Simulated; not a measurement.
# WC (P-6m2): cell relaxations under several functionals in Python

Aim: cell relaxations under several functionals, for WC (P-6m2), run from a script.

Program: the Python package of the program. The levels of theory stand in the script. These are calculated values, not measurements.

## Step 1: The system

The structure is hexagonal, space group P-6m2 (No. 187). The conventional cell has a = 2.907 Å, b = 2.907 Å, c = 2.837 Å, α = 90.00°, β = 90.00°, γ = 120.00°. Around W (site symmetry -6m2) lie 6 C at 2.20 Å. C (site symmetry -6m2) is surrounded by 6 W at 2.20 Å.

The script holds or builds the structure itself.

## Step 2: Script

Contents of wc.py:

```python
"""How the lattice of WC depends on the functional."""

import argparse
import warnings

import dft as az
from ase import Atoms
import numpy as np

parser = argparse.ArgumentParser(description="How the lattice of WC depends on the functional.")
parser.add_argument("--k-density", type=float, required=True, help="k-point sampling")
parser.add_argument("--smearing-width", type=float, default=0.1, help="smearing width (eV)")
parser.add_argument("--fmax", type=float, default=0.01, help="force threshold (eV/A)")
args = parser.parse_args()

def edges_and_angles(cell):
    cell = np.asarray(cell)
    a, b, c = np.linalg.norm(cell, axis=1)
    cosines = cell[1] @ cell[2] / (b * c), cell[0] @ cell[2] / (a * c), cell[0] @ cell[1] / (a * b)
    return (a, b, c, *np.degrees(np.arccos(cosines)))

warnings.simplefilter("ignore", az.DeckWarning)

atoms = Atoms(
    ["W", "C"],
    scaled_positions=[
        (0.0, 0.0, 0.0),
        (2 / 3, 1 / 3, 0.5),
    ],
    cell=[
        (2.9065, 0.0, 0.0),
        (-1.45325, 2.517103, 0.0),
        (0.0, 0.0, 2.8366),
    ],
    pbc=True,
)
wc = az.Crystal.from_ase(atoms)

model = (
    wc.calculation()
    .kpoints(density=args.k_density)
    .occupations(az.OccupationsMethod.COLD, width=args.smearing_width)
    .relax(cell=True, force_tolerance=args.fmax)
)

levels = [("r2scan", "d4"), ("r2scan", "rvv10"), ("revpbe", "d3bj"), ("pbe", "d3bj")]
print("level            a       b       c    alpha   beta  gamma  V/atom  steps")
for name, dispersion in levels:
    seen = []
    run = model.functional(name, dispersion=dispersion).session().plan()
    done = run.execute(on_event=lambda e: seen.append(e) if e["event"] == "relax_step" else None)
    cell = done.lattice.cell_ang
    label = name if dispersion == "none" else f"{name}+{dispersion}"
    print("{:13s} {:7.4f} {:7.4f} {:7.4f} {:6.2f} {:6.2f} {:6.2f}".format(label, *edges_and_angles(cell)), f"{abs(np.linalg.det(cell)) / len(done.lattice.sites):7.3f} {len(seen):5d}")
```

## Step 3: The input behind the calls

The package turns the script's settings into the engine's input (first run):

```yaml
crystal:
  lattice:
    - [2.9065, 0.0, 0.0]
    - [-1.45325, 2.517103, 0.0]
    - [0.0, 0.0, 2.8366]
  atoms:
    - { symbol: W, position: [0.0, 0.0, 0.0] }
    - { symbol: C, position: [0.6666666666666666, 0.3333333333333333, 0.5] }
kpoints:
  mp_grid:
    kspacing: 0.19607843137254904
hamiltonian:
  xc: r2scan
  dispersion: d4
scf:
  occupations:
    method: cold
    width: 0.1
relax:
  f_tol: 0.01
  cell: {}
```

## Step 4: Launch

The run is started by

```
$ python wc.py --k-density 5.1
```

What it wrote:

```text
level            a       b       c    alpha   beta  gamma  V/atom  steps
r2scan+d4      2.9071  2.9071  2.8308  90.00  90.00 120.00  10.359     4
r2scan+rvv10   2.9070  2.9070  2.8321  90.00  90.00 120.00  10.363     4
revpbe+d3bj    2.8932  2.8932  2.8255  90.00  90.00 120.00  10.241     5
pbe+d3bj       2.9029  2.9029  2.8308  90.00  90.00 120.00  10.329     4
```

Run time: 78 s. Hardware: 1 thread of Arm Neoverse V2, shared host; peak memory 0.54 GiB.

## Step 5: Run by run

The 4 runs, in the order started:

| run | functional | dispersion | energy (eV/atom) | final volume (Å³/atom) | pressure (GPa) | SCF cycles in all | CPU time (s) |
| --- | --- | --- | --- | --- | --- | --- | --- |
| 1 | r2scan | d4 | -5324.8258 | 10.36 | -0.02 | 22 | 27 |
| 2 | r2scan | rvv10 | -5323.2180 | 10.36 | -0.01 | 22 | 28 |
| 3 | revpbe | d3bj | -5323.8652 | 10.24 | -0.03 | 21 | 12 |
| 4 | pbe | d3bj | -5318.4893 | 10.33 | -0.02 | 16 | 9.4 |

Energies are free energies F = E - TS of the smeared occupations. Totals hang on method, basis and potentials, so only like runs compare.

## Step 6: Path of the relaxation of run 1

Step by step:

| step | energy from step 1 (eV/cell) | largest force component (eV/Å) | pressure (GPa) | volume (Å³) |
| --- | --- | --- | --- | --- |
| 1 | 0.0000 | 0.0000 | -0.76 | 20.75 |
| 2 | 0.0005 | 0.0000 | 0.09 | 20.72 |
| 3 | -0.0003 | 0.0000 | -0.02 | 20.72 |
| 4 | -0.0003 | 0.0000 | -0.02 | 20.72 |

Step 1 is the start. Step 4 repeats the geometry before it on a plane-wave basis chosen anew for that cell, so its energy need not be comparable with the rows above. Step 2 was tried and not accepted.

|  | before | after | change |
| --- | --- | --- | --- |
| a (Å) | 2.907 | 2.907 | 0.0 % |
| b (Å) | 2.907 | 2.907 | 0.0 % |
| c (Å) | 2.837 | 2.831 | -0.2 % |
| volume (Å³/atom) | 10.38 | 10.36 | -0.2 % |
| shortest distance (Å) | 2.197 | 2.196 | -0.1 % |
| space group (0.01 Å) | P-6m2 | P-6m2 | same |

Forces and stress were held to the start's 12 operations: a distortion of lower symmetry was not tested.

## Step 7: How the relaxation of run 4 went

Step by step:

| step | E - E(step 1) (eV/cell) | largest force component (eV/Å) | pressure (GPa) | volume (Å³) |
| --- | --- | --- | --- | --- |
| 1 | 0.0000 | 0.0000 | -1.86 | 20.75 |
| 2 | -0.0007 | 0.0000 | 0.90 | 20.61 |
| 3 | -0.0008 | 0.0000 | -0.01 | 20.66 |
| 4 | -0.0006 | 0.0000 | -0.02 | 20.66 |

Step 1 is the start. Step 4 repeats the geometry before it on a plane-wave basis chosen anew for that cell, so its energy need not be comparable with the rows above.

|  | before | after | change |
| --- | --- | --- | --- |
| a (Å) | 2.907 | 2.903 | -0.1 % |
| b (Å) | 2.907 | 2.903 | -0.1 % |
| c (Å) | 2.837 | 2.831 | -0.2 % |
| volume (Å³/atom) | 10.38 | 10.33 | -0.5 % |
| shortest distance (Å) | 2.197 | 2.194 | -0.2 % |
| space group (0.01 Å) | P-6m2 | P-6m2 | same |

The run keeps the 12 symmetry operations of the start, so it could not have lowered the symmetry.

## Step 8: Outcome

| quantity | value |
| --- | --- |
| runs compared | 4 |
| relaxed volume | 10.24 (revpbe d3bj) to 10.36 Å³/atom (r2scan rvv10) |

In words: From smallest to largest: revPBE+D3BJ (10.24 Å³ an atom, -1.3 % against the start), PBE+D3BJ (10.33 Å³ an atom, -0.5 % against the start), r2SCAN+D4 (10.36 Å³ an atom, -0.2 % against the start) and r2SCAN+RVV10 (10.36 Å³ an atom, -0.1 % against the start). The spread is 1.2 % in volume. In run 1, over 1 move the cell shrank by 0.2 % in volume, and the space group stayed P-6m2. In run 4, over 2 moves the cell shrank by 0.5 % in volume, and the space group stayed P-6m2. Notes:
- Forces vanish by symmetry, so the ions can't move, and the end may be a saddle.
- Spin-orbit coupling, which matters for elements this heavy, is left out.
